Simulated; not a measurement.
# CaPb: energy over two strains

Aim: map the energy of CaPb (P4/mmm, No. 123; 2 atoms in the cell) over two coordinates, and find its wells, ridges and stiffness.

Computed with an electronic-structure code (DFT PBEsol, scalar-relativistic, plane waves, PAW, unless a step's input says otherwise).

2 further runs of the same task are left out: 2 set aside as unsound or not needed.

### Step 1. The system as given

It takes space group P4/mmm (No. 123, tetragonal). The conventional cell has a = 3.567 Å, b = 3.567 Å, c = 4.628 Å, α = 90.00°, β = 90.00°, γ = 90.00°. Ca (site symmetry 4/mmm) is surrounded by 8 Pb at 3.42 Å and 4 Ca at 3.57 Å. Pb (site symmetry 4/mmm) is surrounded by 8 Ca at 3.42 Å and 4 Pb at 3.57 Å.

As a file:

```
Ca Pb
1.0
     3.56664    0.00000    0.00000
     0.00000    3.56664    0.00000
     0.00000    0.00000    4.62751
Ca Pb
1 1
Cartesian
  0.0000 0.0000 0.0000
  1.7833 1.7833 2.3138
```

The structure comes from the Materials Project (structure only).

### Step 2. Quick check of gap, pressure and forces

Contents of input.yaml:

```yaml
crystal:
  lattice:
    - [3.5666355947, 0.0, 0.0]
    - [0.0, 3.5666355947, 0.0]
    - [0.0, 0.0, 4.62751189]
  atoms:
    - { symbol: Ca, position: [0.0, 0.0, 0.0] }
    - { symbol: Pb, position: [0.5, 0.5, 0.5] }
basis:
  ecutwfc: 420
kpoints:
  mp_grid: { grid: [6, 6, 4] }
hamiltonian:
  xc: pbesol
scf:
  occupations: { method: gaussian, width: 0.1 }
output:
  forces: true
  stress: true
  eigenvalues: true
```

On the command line:

```sh
> dft run input.yaml --threads 1 --pin off --max-ram 2048MiB --backend cpu --events-out ev --progress --plain --runs-dir out
```

Output, shortened:

```text
[...]
SCF converged after 6 iterations
Free energy (F): -13549.816454 eV
[...]
E sigma→0 (E₀):  -13549.813850 eV
Entropy (-TS):   -0.005210 eV (-2.605 meV/atom)
Fermi energy:    9.574039 eV
[...]
--- Forces (eV/Å), atoms counted from 1 ---
  atom   1  Ca    -0.00000000    -0.00000000     0.00000000
  atom   2  Pb     0.00000000     0.00000000     0.00000000
[...]
--- Stress (GPa, compression-positive) ---
       -1.303493       0.000000       0.000000
        0.000000      -1.303493       0.000000
        0.000000       0.000000      -0.101612
  P = ⅓ Tr σ = -0.9029 GPa (-9.029 kbar)
--- Band table (eV; the first three rows and the last of 30) ---
  k-point 0: bands = ["-31.9727", "-13.0570", "-12.9968", "-12.9968", "-7.3217", "-7.1380", "-7.0942", "-7.0717", "-7.0717", "-0.6033", "8.7184", "9.3349", "10.5582", "12.7086", "12.7086", "13.1354"]
[...]
```

Wall time 1.6 s (1 thread of Arm Neoverse V1, shared host); peak memory 0.31 GiB.

Read-out: pressure -0.9 GPa, largest force 0.00 eV/Å, gap on this mesh none (metal). By this gap the next run takes a mesh of 12×12×10.

### Step 3. Full relaxation

input.yaml: that of step 2 with these lines changed.

```diff
@@ -11,3 +11,3 @@
 kpoints:
-  mp_grid: { grid: [6, 6, 4] }
+  mp_grid: { grid: [12, 12, 10] }
 hamiltonian:
@@ -20 +20,6 @@
   eigenvalues: true
+relax:
+  adjacent_minimum: "off"
+  f_tol: 0.005
+  max_steps: 80
+  cell: { stress_tol: 0.05 }
```

On the command line:

```sh
> dft run input.yaml --threads 1 --pin off --max-ram 2048MiB --backend cpu --events-out ev --progress --plain --runs-dir out
```

Output:

```text
Warning: RAYON_NUM_THREADS=1 ignored (pool sized by the plan → 1); use --threads N
Engine: dft, aarch64-unknown-linux-gnu
Pseudopotentials: kind: paw
Pseudopotential: Ca, paw, valence charge 10, recommended cutoff 420 eV (normal), Ca.paw
Pseudopotential: Pb, paw, valence charge 14, recommended cutoff 420 eV (normal), Pb.paw
Functional definition: PBEsol
  exchange = pbesol_x
  correlation = pbesol_c
Crystal: 2 atoms, lattice volume = 58.866 Å³
Basis set: ecut = 420 eV, 1171 PW (Γ), exchange–correlation on 48×48×64 points (8 copies of the dense FFT grid, shifted against one another)
Bands: 16, of which v1, the nominal top of the filled ones, is band 12 counted from 1 (11 counted from 0)
Symmetry: 16 space group operations
Space group: P4/mmm (ITA 123), of the structure as read, at distance tolerance 3.9e-5 Å
k-points: 168 of 1440
Non-local potential: Ca, projectors of the file, l = 0: 3, l = 1: 2, l = 2: 2
Non-local potential: Pb, projectors of the file, l = 0: 2, l = 1: 2, l = 2: 2, l = 3: 2
PAW form: soft (Blöchl's): semilocal exchange-correlation on the pseudo side does not see the compensation charge
PAW frozen core: Ca, regenerated for the run's functional, and the local potential with it (the file was generated under x = pbe(κ = 0.804, μ = 0.2195149727645171), c = pbe(β = 0.06672455060314922))
PAW frozen core: Pb, regenerated for the run's functional, and the local potential with it (the file was generated under x = pbe(κ = 0.804, μ = 0.2195149727645171), c = pbe(β = 0.06672455060314922))
PAW one-centre angular grid: Ca, 110 points (default); XC on 64 Gauss nodes
PAW one-centre angular grid: Pb, 590 points (default); XC on 64 Gauss nodes
Initial density: superposition of atomic densities (neutral atoms: chi_scale 0, normalization atom), corrected by the library's trained network
Initial wavefunctions: pseudopotential atomic-orbital guess
Functional: x = pbesol(κ = 0.804, μ = 0.12345679012345678), c = pbesol(β = 0.046)
SCF iter   1: F=—  HF=-13549.822287 eV  |F-HF|=—  |Δ(HF+E_count)|=         —  Δρ=2.81e-3  dr2=4.75e-3  ethr=1.77e-3  ⟨swp⟩=7.4  Hψ=16839  notcnv=0
preconditioner: auto → Kerker (q_TF=auto, 2.349 Å⁻¹)  [metal: Δε(μ)=0.042 eV  Ē_g=17.003 eV  σ=0.100 eV  W_gap=0.23  n_scr=14 (ndim 8)  ℏωp=22.7 eV  f_vac=0.000  D(μ)=0.60/eV (n_scr^D=0)]
SCF iter   2: F=—  HF=-13549.821808 eV  |F-HF|=—  |Δ(HF+E_count)|=   4.79e-4  Δρ=1.35e-3  dr2=1.28e-3  ethr=1.98e-5  ⟨swp⟩=2.4  Hψ=5757  notcnv=0
SCF iter   3: F=—  HF=-13549.821418 eV  |F-HF|=—  |Δ(HF+E_count)|=   3.90e-4  Δρ=3.60e-4  dr2=1.60e-4  ethr=5.34e-6  ⟨swp⟩=2.2  Hψ=4419  notcnv=0
SCF iter   4: F=—  HF=-13549.821377 eV  |F-HF|=—  |Δ(HF+E_count)|=   4.08e-5  Δρ=1.16e-4  dr2=1.97e-5  ethr=6.67e-7  ⟨swp⟩=2.1  Hψ=3370  notcnv=0
SCF iter   5: F=—  HF=-13549.821347 eV  |F-HF|=—  |Δ(HF+E_count)|=   3.04e-5  Δρ=4.58e-5  dr2=3.25e-6  ethr=8.20e-8  ⟨swp⟩=2.0  Hψ=2967  notcnv=0
SCF iter   6: F=—  HF=-13549.821346 eV  |F-HF|=—  |Δ(HF+E_count)|=   8.14e-7  Δρ=1.33e-5  dr2=2.92e-7  ethr=1.36e-8  ⟨swp⟩=2.0  Hψ=3104  notcnv=0
SCF iter   7: F=-13549.821346 eV  HF=-13549.821346 eV  |F-HF|=1.08e-8  |Δ(HF+E_count)|=   7.55e-8  Δρ=3.89e-6  dr2=1.84e-8  ethr=4.17e-10  ⟨swp⟩=5.6  Hψ=11552  notcnv=0
SCF 1 converged in 7 iterations: F = -13549.821346 eV  dr2 = 1.84e-8
relax step   1: F+E_penalty+E_count = -13549.82134607 eV  Δ(F+E_penalty+E_count) = +0.000e0 eV  max|allowed force component| = 6.311e-30 eV/Å  Δτ_max = 0.0000 Å  P = -1.104 GPa  Ω = 58.866 Å³  (7 SCF iters, dr2 threshold 1.00e-7 eV, accepted)
Crystal: 2 atoms, lattice volume = 57.284 Å³
Basis set: ecut = 420 eV, 1155 PW (Γ), exchange–correlation on 48×48×64 points (8 copies of the dense FFT grid, shifted against one another)
Initial density: handed on by an earlier stage of this run
Initial wavefunctions: those handed on with the density
iter 1 solved again at ethr=1.51e-5 eV; its pass at ethr=3.10e-3 eV (dr2=3.63e-3 eV) is discarded
SCF iter   1: F=—  HF=-13549.828894 eV  |F-HF|=—  |Δ(HF+E_count)|=         —  Δρ=1.45e-3  dr2=3.96e-3  ethr=1.51e-5  ⟨swp⟩=1.6  Hψ=18531  notcnv=0
preconditioner: auto → Kerker (q_TF=auto, 2.360 Å⁻¹)  [metal: Δε(μ)=0.021 eV  Ē_g=17.006 eV  σ=0.100 eV  W_gap=0.12  n_scr=14 (ndim 8)  ℏωp=23.0 eV  f_vac=0.000  D(μ)=0.64/eV (n_scr^D=2)]
SCF iter   2: F=—  HF=-13549.828001 eV  |F-HF|=—  |Δ(HF+E_count)|=   8.93e-4  Δρ=8.96e-4  dr2=1.50e-3  ethr=1.51e-5  ⟨swp⟩=1.6  Hψ=2873  notcnv=0
SCF iter   3: F=—  HF=-13549.827512 eV  |F-HF|=—  |Δ(HF+E_count)|=   4.89e-4  Δρ=1.83e-4  dr2=5.83e-5  ethr=6.24e-6  ⟨swp⟩=2.0  Hψ=3088  notcnv=0
SCF iter   4: F=—  HF=-13549.827481 eV  |F-HF|=—  |Δ(HF+E_count)|=   3.07e-5  Δρ=4.70e-5  dr2=2.25e-6  ethr=2.43e-7  ⟨swp⟩=2.0  Hψ=3130  notcnv=0
SCF iter   5: F=-13549.827481 eV  HF=-13549.827481 eV  |F-HF|=2.27e-8  |Δ(HF+E_count)|=   3.14e-7  Δρ=9.08e-6  dr2=6.97e-8  ethr=8.33e-10  ⟨swp⟩=7.0  Hψ=13792  notcnv=0
SCF 2 converged in 5 iterations: F = -13549.827481 eV  dr2 = 6.97e-8
relax step   2: F+E_penalty+E_count = -13549.82748074 eV  Δ(F+E_penalty+E_count) = -6.135e-3 eV  max|allowed force component| = 1.908e-29 eV/Å  Δτ_max = 0.0000 Å  P = -0.099 GPa  Ω = 57.284 Å³  energy of the carried Pulay correction = +9.893e-5 eV  (5 SCF iters, dr2 threshold 2.00e-7 eV, accepted)
Crystal: 2 atoms, lattice volume = 57.109 Å³
Basis set: ecut = 420 eV, 1139 PW (Γ), exchange–correlation on 48×48×64 points (8 copies of the dense FFT grid, shifted against one another)
iter 1 solved again at ethr=3.92e-7 eV; its pass at ethr=3.10e-3 eV (dr2=9.41e-5 eV) is discarded
SCF iter   1: F=—  HF=-13549.827709 eV  |F-HF|=—  |Δ(HF+E_count)|=         —  Δρ=2.13e-4  dr2=7.00e-5  ethr=3.92e-7  ⟨swp⟩=2.1  Hψ=18388  notcnv=0
preconditioner: auto → Kerker (q_TF=auto, 2.361 Å⁻¹)  [metal: Δε(μ)=0.032 eV  Ē_g=17.054 eV  σ=0.100 eV  W_gap=0.17  n_scr=14 (ndim 8)  ℏωp=23.0 eV  f_vac=0.000  D(μ)=0.61/eV (n_scr^D=2)]
SCF iter   2: F=—  HF=-13549.827679 eV  |F-HF|=—  |Δ(HF+E_count)|=   3.04e-5  Δρ=1.33e-4  dr2=2.70e-5  ethr=2.92e-7  ⟨swp⟩=1.6  Hψ=2875  notcnv=0
SCF iter   3: F=—  HF=-13549.827670 eV  |F-HF|=—  |Δ(HF+E_count)|=   8.91e-6  Δρ=2.85e-5  dr2=1.58e-6  ethr=1.13e-7  ⟨swp⟩=2.0  Hψ=3026  notcnv=0
SCF iter   4: F=—  HF=-13549.827669 eV  |F-HF|=—  |Δ(HF+E_count)|=   5.69e-7  Δρ=9.80e-6  dr2=1.01e-7  ethr=6.59e-9  ⟨swp⟩=2.0  Hψ=3109  notcnv=0
SCF iter   5: F=-13549.827669 eV  HF=-13549.827669 eV  |F-HF|=2.34e-9  |Δ(HF+E_count)|=   2.46e-8  Δρ=3.91e-6  dr2=8.65e-9  ethr=3.11e-10  ⟨swp⟩=5.0  Hψ=10850  notcnv=0
SCF 3 converged in 5 iterations: F = -13549.827669 eV  dr2 = 8.65e-9
relax step   3: F+E_penalty+E_count = -13549.82766910 eV  Δ(F+E_penalty+E_count) = -1.884e-4 eV  max|allowed force component| = 5.177e-29 eV/Å  Δτ_max = 0.0000 Å  P = +0.004 GPa  Ω = 57.109 Å³  energy of the carried Pulay correction = +1.101e-4 eV  (5 SCF iters, dr2 threshold 7.47e-8 eV, accepted)
Initial wavefunctions: pseudopotential atomic-orbital guess (no wavefunctions were taken with the density)
iter 1 solved again at ethr=3.10e-7 eV; its pass at ethr=3.10e-3 eV (dr2=7.44e-5 eV) is discarded
SCF iter   1: F=—  HF=-13549.827579 eV  |F-HF|=—  |Δ(HF+E_count)|=         —  Δρ=2.84e-5  dr2=8.53e-8  ethr=3.10e-7  ⟨swp⟩=3.0  Hψ=23380  notcnv=0
preconditioner: auto → Kerker (q_TF=auto, 2.361 Å⁻¹)  [metal: Δε(μ)=0.009 eV  Ē_g=17.061 eV  σ=0.100 eV  W_gap=0.05  n_scr=14 (ndim 8)  ℏωp=23.0 eV  f_vac=0.000  D(μ)=0.62/eV (n_scr^D=2)]
SCF iter   2: F=—  HF=-13549.827561 eV  |F-HF|=—  |Δ(HF+E_count)|=   1.75e-5  Δρ=1.51e-5  dr2=2.47e-8  ethr=3.56e-10  ⟨swp⟩=2.0  Hψ=4714  notcnv=0
SCF iter   3: F=—  HF=-13549.827561 eV  |F-HF|=—  |Δ(HF+E_count)|=   1.19e-8  Δρ=1.57e-6  dr2=1.65e-9  ethr=1.03e-10  ⟨swp⟩=2.0  Hψ=3710  notcnv=0
SCF iter   4: F=—  HF=-13549.827561 eV  |F-HF|=—  |Δ(HF+E_count)|=  1.58e-10  Δρ=6.35e-7  dr2=2.60e-10  ethr=6.87e-12  ⟨swp⟩=2.0  Hψ=3990  notcnv=0
SCF iter   5: F=—  HF=-13549.827561 eV  |F-HF|=—  |Δ(HF+E_count)|=  6.00e-11  Δρ=2.29e-7  dr2=6.31e-11  ethr=1.08e-12  ⟨swp⟩=3.0  Hψ=4662  notcnv=0
SCF iter   6: F=-13549.827561 eV  HF=-13549.827561 eV  |F-HF|=1.82e-12  |Δ(HF+E_count)|=  2.00e-11  Δρ=4.37e-8  dr2=1.75e-12  ethr=1.00e-12  ⟨swp⟩=6.1  Hψ=12319  notcnv=0
SCF 4 converged in 6 iterations: F = -13549.827561 eV  dr2 = 1.75e-12
relax step   4: F+E_penalty+E_count = -13549.82756117 eV  Δ(F+E_penalty+E_count) = +1.079e-4 eV  max|allowed force component| = 4.457e-29 eV/Å  Δτ_max = 0.0000 Å  P = +0.003 GPa  Ω = 57.109 Å³  stress off target by 3.62e-2 GPa  SCF on the basis re-selected at this cell (its energy is not comparable with the rows above)  (6 SCF iters)
basis re-selected at this cell: Δ(F+E_penalty+E_count) = +1.079e-4 eV, ΔP = -0.001 GPa vs the last step (what re-selecting the basis moved, of the pressure what is left beyond the Pulay correction that the steps carried, after the strain that the cell walked since its last selection, with what the two solves' SCF thresholds leave and, on support functions, any second-order correction that the steps lacked; it is no measure of the basis error at this ecutwfc). This SCF's stress stands 3.62e-2 GPa from its target on what of the cell is left free (relax.cell.stress_tol is 5.00e-2 GPa) and its largest allowed force component is 4.46e-29 eV/Å (relax.f_tol is 5.00e-3 eV/Å): within both
SCF converged after 6 iterations
Free energy (F): -13549.827561 eV
Harris-Foulkes:  -13549.827561 eV  (|F-HF|=1.82e-12)
Internal energy: -13549.824485 eV  (E = F + TS)
E sigma→0 (E₀):  -13549.826023 eV
Entropy (-TS):   -0.003076 eV (-1.538 meV/atom)
Fermi energy:    9.778088 eV
--- Per-component energies (eV) ---
  E_band       = -172.100442
  E_kinetic    = 569.995059
  E_local      = -1746.983436  (includes V_loc(G=0)·N_el)
  E_nonlocal   = 416.132319
  E_hartree    = 648.491581
  E_xc         = -354.803182
  E_vxc        = -303.277713  (∫ρ·V_xc dr)
  E_paw        = -11095.155307  (= ΣΔE_a)
  E_vpaw       = -404.949887  (= ΣTr[D̂ρ^β])
  E_aug_tail   = 0.000041  (compensation charges beyond the density's cutoff)
  E_ewald      = -1987.682470
  E_core_change = 0.180911  (= ΣΔE_core)
  E_smearing   = -0.003076  (= −TS)
  E_closure    = 0.000000  (closes the sum)
  Σ components = -13549.827561   (vs F -13549.827561, Δ=0.00e0)
--- Forces (eV/Å), atoms counted from 1 ---
  atom   1  Ca     0.00000000     0.00000000     0.00000000
  atom   2  Pb     0.00000000     0.00000000    -0.00000000
  max |Σ_I F_I| component: 8.76e-29 eV/Å
--- Stress (GPa, compression-positive) ---
       -0.013050       0.000000       0.000000
        0.000000      -0.013050       0.000000
        0.000000       0.000000       0.036227
  P = ⅓ Tr σ = 0.0034 GPa (0.034 kbar)
--- Band table (eV; the first three rows and the last of 168) ---
  k-point 0: bands = ["-31.5403", "-12.6258", "-12.5642", "-12.5642", "-6.9820", "-6.8008", "-6.7276", "-6.7211", "-6.7211", "-0.3673", "9.0616", "9.6877", "10.9074", "13.2028", "13.2028", "13.6231"]
  k-point 1: bands = ["-31.5403", "-12.6285", "-12.5643", "-12.5643", "-6.9818", "-6.7986", "-6.7276", "-6.7207", "-6.7207", "-0.3178", "8.1808", "10.5169", "10.9135", "12.8172", "12.8172", "13.9789"]
  k-point 2: bands = ["-31.5401", "-12.6356", "-12.5646", "-12.5646", "-6.9814", "-6.7928", "-6.7274", "-6.7198", "-6.7198", "-0.1809", "7.1361", "10.9297", "11.3829", "12.3843", "12.3843", "14.3033"]
  k-point 167: bands = ["-31.5030", "-12.7582", "-12.7582", "-12.5940", "-6.8937", "-6.7945", "-6.7945", "-6.6329", "-6.6000", "3.3407", "7.5312", "7.5312", "8.0181", "13.0759", "13.2320", "13.2320"]
--- Relaxed structure (3 steps of the walk, 3 accepted, 1 SCFs on fresh bases) ---
  F+E_penalty+E_count = -13549.82756117 eV   max|allowed force component| = 4.457e-29 eV/Å   (the final SCF, on the basis selected at the relaxed cell)
  cell:  # Å, volume = 57.1093 Å³
    - [3.527468649663358, -3.5316219982946094e-34, 0.0]
    - [-3.5316219982946094e-34, 3.527468649663358, 0.0]
    - [0.0, 0.0, 4.5896585649871415]
  atoms:
    - { symbol: Ca, position: [-6.749813280788891e-36, 7.593539940887502e-36, 0.0] }
    - { symbol: Pb, position: [0.49999999999999994, 0.49999999999999994, 0.5] }
```

It took 32 s on 1 thread of Arm Neoverse V1, shared host; peak memory 0.43 GiB.

Relaxation path:

| step | E - E(step 1) (eV/cell) | largest force component (eV/Å) | pressure (GPa) | volume (Å³) |
| --- | --- | --- | --- | --- |
| 1 | 0.0000 | 0.0000 | -1.10 | 58.87 |
| 2 | -0.0061 | 0.0000 | -0.10 | 57.28 |
| 3 | -0.0063 | 0.0000 | 0.00 | 57.11 |
| 4 | -0.0062 | 0.0000 | 0.00 | 57.11 |

Step 1 is the start. Step 4 repeats the geometry before it on a plane-wave basis chosen anew for that cell, so its energy need not be comparable with the rows above.

|  | before | after | change |
| --- | --- | --- | --- |
| a (Å) | 3.567 | 3.527 | -1.1 % |
| b (Å) | 3.567 | 3.527 | -1.1 % |
| c (Å) | 4.628 | 4.590 | -0.8 % |
| volume (Å³/atom) | 29.43 | 28.55 | -3.0 % |
| shortest distance (Å) | 3.423 | 3.389 | -1.0 % |
| space group (0.01 Å) | P4/mmm | P4/mmm | same |

The run keeps the 16 symmetry operations of the start, so it could not have lowered the symmetry.

### Step 4. Reference run

Contents of input.yaml:

```yaml
crystal:
  lattice:
    - [3.5274686497, 0.0, 0.0]
    - [0.0, 3.5274686497, 0.0]
    - [0.0, 0.0, 4.589658565]
  atoms:
    - { symbol: Ca, position: [0.0, 0.0, 0.0] }
    - { symbol: Pb, position: [0.5, 0.5, 0.5] }
basis:
  ecutwfc: 420
kpoints:
  mp_grid: { grid: [12, 12, 10] }
hamiltonian:
  xc: pbesol
scf:
  occupations: { method: gaussian, width: 0.15 }
output:
  forces: true
  stress: true
  eigenvalues: true
```

On the command line:

```sh
> dft run input.yaml --threads 1 --pin off --max-ram 2048MiB --backend cpu --events-out ev --progress --plain --runs-dir out
```

Output, shortened:

```text
Warning: RAYON_NUM_THREADS=1 ignored (pool sized by the plan → 1); use --threads N
[...]
[... 4 set-up lines as earlier in the session ...]
[...]
Crystal: 2 atoms, lattice volume = 57.109 Å³
Basis set: ecut = 420 eV, 1139 PW (Γ), exchange–correlation on 48×48×64 points (8 copies of the dense FFT grid, shifted against one another)
Bands: 16, of which v1, the nominal top of the filled ones, is band 12 counted from 1 (11 counted from 0)
[... 2 set-up lines as earlier in the session ...]
k-points: 168 of 1440
[...]
SCF iter   1: F=—  HF=-13549.830615 eV  |F-HF|=—  |Δ(HF+E_count)|=         —  Δρ=2.94e-3  dr2=4.88e-3  ethr=1.77e-3  ⟨swp⟩=7.2  Hψ=16641  notcnv=0
[...]
SCF iter   7: F=-13549.829535 eV  HF=-13549.829535 eV  |F-HF|=9.69e-9  |Δ(HF+E_count)|=   6.99e-8  Δρ=3.78e-6  dr2=1.65e-8  ethr=4.17e-10  ⟨swp⟩=5.5  Hψ=11451  notcnv=0
[...]
SCF converged after 7 iterations
Free energy (F): -13549.829535 eV
[...]
E sigma→0 (E₀):  -13549.825944 eV
Entropy (-TS):   -0.007183 eV (-3.592 meV/atom)
Fermi energy:    9.776269 eV
[...]
--- Forces (eV/Å), atoms counted from 1 ---
  atom   1  Ca    -0.00000000    -0.00000000     0.00000000
  atom   2  Pb     0.00000000     0.00000000     0.00000000
[...]
--- Stress (GPa, compression-positive) ---
        0.005848       0.000000       0.000000
        0.000000       0.005848       0.000000
        0.000000       0.000000      -0.001707
  P = ⅓ Tr σ = 0.0033 GPa (0.033 kbar)
--- Band table (eV; the first three rows and the last of 168) ---
  k-point 0: bands = ["-31.5393", "-12.6246", "-12.5634", "-12.5634", "-6.9821", "-6.8021", "-6.7277", "-6.7221", "-6.7221", "-0.3675", "9.0609", "9.6871", "10.9072", "13.2029", "13.2029", "13.6239"]
[...]
```

It took 7.4 s on 1 thread of Arm Neoverse V1, shared host; peak memory 0.4 GiB.

### Step 5. Setting up the map

The energy is mapped over two homogeneous strains (x along [1 0 0], y along [0 1 0], z along [0 0 1] of the conventional cell).

The axes are (1) normal strain along x: 7 values from −4.00 %; (2) normal strain along y: 7 values from −4.00 %.

Nothing else is relaxed (symmetry fixes all fractional coordinates). Energies count from the relaxed crystal. Points are written as (first, second).

Of the runs on the grid, 8 are shown in the steps below; the others differ only in the two coordinates.

[end of part 1 of 2]
